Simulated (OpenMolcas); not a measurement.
# Mn³⁺ among point charges: CASSCF and CASPT2 levels and susceptibility, part 2 of 2

How does a field of 6 point charges split the states of Mn³⁺, and what χT follows?

OpenMolcas 26.06; ANO-RCC-VDZP, DKH2, active space 4 electrons in 5 orbitals (3d), orbitals: per spin and parity. Surroundings: 6 point charges of -1.5 e arranged as a trigonal antiprism (D3d), 1.88 Å from the ion, with a polar angle of 53.6° against the regular 54.74°. Earlier steps stand in the parts before.

## 7. CASPT2: IPEA 0.25, imaginary shift 0.1 (closed shells correlated: 3s 3p)

a.inp reads:

```
>>> COPY JOB001 $Project.JobIph
&CASPT2
Multistate=5 1 2 3 4 5
NoMult
Frozen=2 3
IPEA=0.25
Imaginary=0.1
MaxIter=60
WThr=0.0 0.3 0.05
PrWF=0.5
NoMix
>>> COPY JOB002 $Project.JobIph
&CASPT2
Multistate=45 1 2 3 4 5 6 7 8 9 10 11 12 13 14 15 16 17 18 19 20 21 22
23 24 25 26 27 28 29 30 31 32 33 34 35 36 37 38 39 40 41 42 43 44 45
NoMult
Frozen=2 3
IPEA=0.25
Imaginary=0.1
MaxIter=60
WThr=0.0 0.3 0.05
PrWF=0.5
NoMix
>>> COPY JOB003 $Project.JobIph
&CASPT2
Multistate=50 1 2 3 4 5 6 7 8 9 10 11 12 13 14 15 16 17 18 19 20 21 22
23 24 25 26 27 28 29 30 31 32 33 34 35 36 37 38 39 40 41 42 43 44 45 46
47 48 49 50
NoMult
Frozen=2 3
IPEA=0.25
Imaginary=0.1
MaxIter=60
WThr=0.0 0.3 0.05
PrWF=0.5
NoMix
```

Launch:

```
OMP_NUM_THREADS=1 MOLCAS_MEM=1689 MOLCAS_PROJECT=a pymolcas a.inp > a.log
```

Log:

```text
Orbital specifications:
      -----------------------

      Symmetry species                           1   2
                                                ag  au
      Frozen orbitals                            2   3
      Inactive orbitals                          1   3
      Active orbitals                            5   0
      Secondary orbitals                         7  13
      Deleted orbitals                           0   0
      Number of basis functions                 15  19
Type of calculation                        SS-CASPT2
      Fock operator                              state-specific
      IPEA shift                                 0.25
      Real shift                                 0.00
      Imaginary shift                            0.10
      The input orbitals will be transformed to quasi-canonical
Reference energy:       -1163.0153720519
      E2 (Non-variational):      -0.2624720470
      Shift correction:          -0.0000786761
      E2 (Variational):          -0.2625507231
      Total energy:           -1163.2779227751
      Residual norm:              0.0000008779
      Reference weight:           0.96002
      Contributions to the CASPT2 correlation energy
      Active & Virtual Only:         -0.0332215126
      One Inactive Excited:          -0.1278115844
      Two Inactive Excited:          -0.1014389500
Reference energy:       -1163.0153720518
      E2 (Non-variational):      -0.2624669375
      Shift correction:          -0.0000786336
      E2 (Variational):          -0.2625455711
      Total energy:           -1163.2779176228
      Residual norm:              0.0000008155
      Reference weight:           0.96002
      Contributions to the CASPT2 correlation energy
      Active & Virtual Only:         -0.0332203388
      One Inactive Excited:          -0.1278168368
      Two Inactive Excited:          -0.1014297619
::    CASPT2 Root  1     Total energy:  -1163.27792278
::    CASPT2 Root  2     Total energy:  -1163.27791762
::    CASPT2 Root  3     Total energy:  -1163.26016608
::    CASPT2 Root  4     Total energy:  -1163.25826370
::    CASPT2 Root  5     Total energy:  -1163.25825709
Orbital specifications:
      -----------------------

      Symmetry species                           1   2
                                                ag  au
      Frozen orbitals                            2   3
      Inactive orbitals                          1   3
      Active orbitals                            5   0
      Secondary orbitals                         7  13
      Deleted orbitals                           0   0
      Number of basis functions                 15  19
Type of calculation                        SS-CASPT2
      Fock operator                              state-specific
      IPEA shift                                 0.25
      Real shift                                 0.00
      Imaginary shift                            0.10
      The input orbitals will be transformed to quasi-canonical
Reference energy:       -1162.9171148743
      E2 (Non-variational):      -0.2657720448
      Shift correction:          -0.0000864552
      E2 (Variational):          -0.2658585000
      Total energy:           -1163.1829733743
      Residual norm:              0.0000004484
      Reference weight:           0.95916
      Contributions to the CASPT2 correlation energy
      Active & Virtual Only:         -0.0346503811
      One Inactive Excited:          -0.1315018316
      Two Inactive Excited:          -0.0996198321
Reference energy:       -1162.9171148742
      E2 (Non-variational):      -0.2657069911
      Shift correction:          -0.0000864270
      E2 (Variational):          -0.2657934181
      Total energy:           -1163.1829082923
      Residual norm:              0.0000004335
      Reference weight:           0.95918
      Contributions to the CASPT2 correlation energy
      Active & Virtual Only:         -0.0346757929
      One Inactive Excited:          -0.1314171984
      Two Inactive Excited:          -0.0996139998
::    CASPT2 Root  1     Total energy:  -1163.18297337
::    CASPT2 Root  2     Total energy:  -1163.18290829
::    CASPT2 Root  3     Total energy:  -1163.18166800
::    CASPT2 Root  4     Total energy:  -1163.17398655
::    CASPT2 Root  5     Total energy:  -1163.17365879
::    CASPT2 Root  6     Total energy:  -1163.17412621
::    CASPT2 Root  7     Total energy:  -1163.17249792
::    CASPT2 Root  8     Total energy:  -1163.17240266
::    CASPT2 Root  9     Total energy:  -1163.16956376
::    CASPT2 Root 10     Total energy:  -1163.16947489
::    CASPT2 Root 11     Total energy:  -1163.16968845
::    CASPT2 Root 12     Total energy:  -1163.16761872
::    CASPT2 Root 13     Total energy:  -1163.15635917
::    CASPT2 Root 14     Total energy:  -1163.15666407
::    CASPT2 Root 15     Total energy:  -1163.15447239
::    CASPT2 Root 16     Total energy:  -1163.15763894
::    CASPT2 Root 17     Total energy:  -1163.15260814
::    CASPT2 Root 18     Total energy:  -1163.15245044
::    CASPT2 Root 19     Total energy:  -1163.15139451
::    CASPT2 Root 20     Total energy:  -1163.14778367
::    CASPT2 Root 21     Total energy:  -1163.14781660
::    CASPT2 Root 22     Total energy:  -1163.14539682
::    CASPT2 Root 23     Total energy:  -1163.14493284
::    CASPT2 Root 24     Total energy:  -1163.14499201
::    CASPT2 Root 25     Total energy:  -1163.13387923
::    CASPT2 Root 26     Total energy:  -1163.13306357
::    CASPT2 Root 27     Total energy:  -1163.13313217
::    CASPT2 Root 28     Total energy:  -1163.13080191
::    CASPT2 Root 29     Total energy:  -1163.13063053
::    CASPT2 Root 30     Total energy:  -1163.13071371
Orbital specifications:
      -----------------------

      Symmetry species                           1   2
                                                ag  au
      Frozen orbitals                            2   3
      Inactive orbitals                          1   3
      Active orbitals                            5   0
      Secondary orbitals                         7  13
      Deleted orbitals                           0   0
      Number of basis functions                 15  19
Type of calculation                        SS-CASPT2
      Fock operator                              state-specific
      IPEA shift                                 0.25
      Real shift                                 0.00
      Imaginary shift                            0.10
      The input orbitals will be transformed to quasi-canonical
Reference energy:       -1162.8640757734
      E2 (Non-variational):      -0.2699358734
      Shift correction:          -0.0000862017
      E2 (Variational):          -0.2700220751
      Total energy:           -1163.1340978485
      Residual norm:              0.0000001807
      Reference weight:           0.95851
      Contributions to the CASPT2 correlation energy
      Active & Virtual Only:         -0.0351295452
      One Inactive Excited:          -0.1350628478
      Two Inactive Excited:          -0.0997434804
Reference energy:       -1162.8640291758
      E2 (Non-variational):      -0.2697166547
      Shift correction:          -0.0000866565
      E2 (Variational):          -0.2698033112
      Total energy:           -1163.1338324870
      Residual norm:              0.0000001980
      Reference weight:           0.95848
      Contributions to the CASPT2 correlation energy
      Active & Virtual Only:         -0.0348779378
      One Inactive Excited:          -0.1357760286
      Two Inactive Excited:          -0.0990626883
::    CASPT2 Root  1     Total energy:  -1163.13409785
::    CASPT2 Root  2     Total energy:  -1163.13383249
::    CASPT2 Root  3     Total energy:  -1163.13419756
::    CASPT2 Root  4     Total energy:  -1163.13270780
::    CASPT2 Root  5     Total energy:  -1163.13235537
::    CASPT2 Root  6     Total energy:  -1163.12368684
::    CASPT2 Root  7     Total energy:  -1163.12723778
::    CASPT2 Root  8     Total energy:  -1163.12747033
::    CASPT2 Root  9     Total energy:  -1163.12771182
::    CASPT2 Root 10     Total energy:  -1163.12714567
::    CASPT2 Root 11     Total energy:  -1163.12285494
::    CASPT2 Root 12     Total energy:  -1163.12170282
::    CASPT2 Root 13     Total energy:  -1163.12172892
::    CASPT2 Root 14     Total energy:  -1163.10563831
::    CASPT2 Root 15     Total energy:  -1163.10474526
::    CASPT2 Root 16     Total energy:  -1163.10454214
::    CASPT2 Root 17     Total energy:  -1163.11149290
::    CASPT2 Root 18     Total energy:  -1163.11142165
::    CASPT2 Root 19     Total energy:  -1163.10278233
::    CASPT2 Root 20     Total energy:  -1163.08917052
::    CASPT2 Root 21     Total energy:  -1163.08766029
::    CASPT2 Root 22     Total energy:  -1163.08779567
::    CASPT2 Root 23     Total energy:  -1163.09109667
::    CASPT2 Root 24     Total energy:  -1163.09023124
::    CASPT2 Root 25     Total energy:  -1163.07214970
::    CASPT2 Root 26     Total energy:  -1163.06846558
::    CASPT2 Root 27     Total energy:  -1163.06866273
::    CASPT2 Root 28     Total energy:  -1163.06601295
::    CASPT2 Root 29     Total energy:  -1163.05296089
::    CASPT2 Root 30     Total energy:  -1163.05233818
```

Time for this run: 5.3 s (1 thread, shared host).

SS-CASPT2: lowest energy less the reference's lowest, -0.2625 hartree; reference weights 0.945 to 0.961.

States without spin-orbit coupling:

```tsv
state	degeneracy	E (cm-1)	free-ion L (%)
5E	2	0	D (100)
5A1	1	3897	D (100)
5E	2	4315	D (100)
3E	2	20846	H (72)
3A2	1	21125	H (73)
3A2	1	22780	H (49)
3E	2	22847	H (98)
3E	2	23148	H (54)
3A1	1	23754	H (72)
3E	2	23791	H (65)
3A2	1	24208	F (100)
3A1	1	26399	G (81)
3E	2	26646	H (59)
3A2	1	27094	H (57)
3E	2	27520	F (60)
3A1	1	27769	F (48)
3E	2	28558	G (93)
3A2	1	29086	G (75)
3E	2	29181	G (70)
1A1	1	31565	I (58)
1E	2	31584	I (63)
3A2	1	31613	F (50)
3E	2	31785	F (42)
1E	2	31909	I (89)
```

With spin-orbit coupling:

```
E (cm-1)  Degeneracy  Label  2S+1                g
       0           1     A1     5                 
       3           2      E     5   0.00 0.00 6.39
      40           1     A2     5                 
      54           2      E     5   0.00 0.00 0.89
      80           2      E     5   0.00 0.00 3.88
     110           1     A1     5                 
     110           1     A2     5                 
    3940           1     A1     5                 
    3940           2      E     5   0.00 0.00 2.80
    3950           2      E     5   0.00 0.00 6.49
    4180           1     A2     5                 
    4180           1     A1     5                 
    4340           2      E     5   0.00 0.00 2.41
    4450           2      E     5   0.00 0.00 1.70
    4530           1     A2     5                 
    4590           1     A1     5                 
    4660           2      E     5  0.00 0.00 10.39
   20820           1     A1     3                 
   20890           2      E     3   0.00 0.00 0.50
   20890           1     A2     3                 
   20900           2      E     3   0.00 0.00 2.61
   21140           1     A1     3                 
   21180           2      E     3   0.00 0.00 3.66
   22510           1     A1     3
```

Powder χT (cm³ K/mol): 1.38 at 2 K, 1.81 at 5 K, 1.98 at 10 K, 2.16 at 20 K, 2.44 at 50 K, 2.61 at 100 K, 2.68 at 150 K, 2.72 at 200 K, 2.75 at 250 K, 2.77 at 300 K.

## 8. The methods side by side

A. CASSCF
B. SS-CASPT2, IPEA 0.25, imaginary shift 0.1 (closed shells correlated: 3s 3p)

```tsv
method	ground state	first state of that spin (cm-1)	first gap with spin-orbit (cm-1)	χT at 300 K
A	5E	5A1 3246	5.5	2.74
B	5E	5A1 3897	2.7	2.77
```

## 9. Outcome

The summary covers parts 1 to 2.

```
                                            quantity                                                                        value
                                              method  SS-CASPT2, IPEA 0.25, imaginary shift 0.1 (closed shells correlated: 3s 3p)
                              spin-free ground state                                               5E, 2-fold in its orbital part
first state of the same spin within the active space                                                             5A1 at 3900 cm⁻¹
                                        lowest level                                                                    1-fold A1
                                          next level                                                                     2.7 cm⁻¹
                                         χT at 300 K                                                               2.77 cm³ K/mol
                           effective moment at 300 K                                                                      4.71 μB
```

Cost by method:

```tsv
method	time of its own steps	time with the reference
A. CASSCF	21 s	21 s
B. SS-CASPT2, IPEA 0.25, imaginary shift 0.1, +3s 3p	5.3 s	26 s
```

Times are of one thread on a shared host.

What this shows: The spin-free ground state (5E) comes to 100 % from free-ion D terms and keeps the highest spin of the shell. χT at 300 K is 2.77, against 3.01 cm³ K/mol for the spin alone; near agreement at one temperature doesn't show that the orbital moment is quenched. An active space of the d shell alone favours high spin; real ions in strong fields can be low spin. CASPT2 does not keep the components of a term degenerate, and the means are used. The field of point charges can differ much from that of real complexes. With metal d orbitals alone active, the gaps between spin states are rough; where two lie within a few thousand cm-1, their order is open. This is an electrostatic model: the charges have no orbitals.

Run times: of two timed runs behind this, the shorter took 5.3 s of wall time and the longer 21 s, on one thread (processor not recorded).
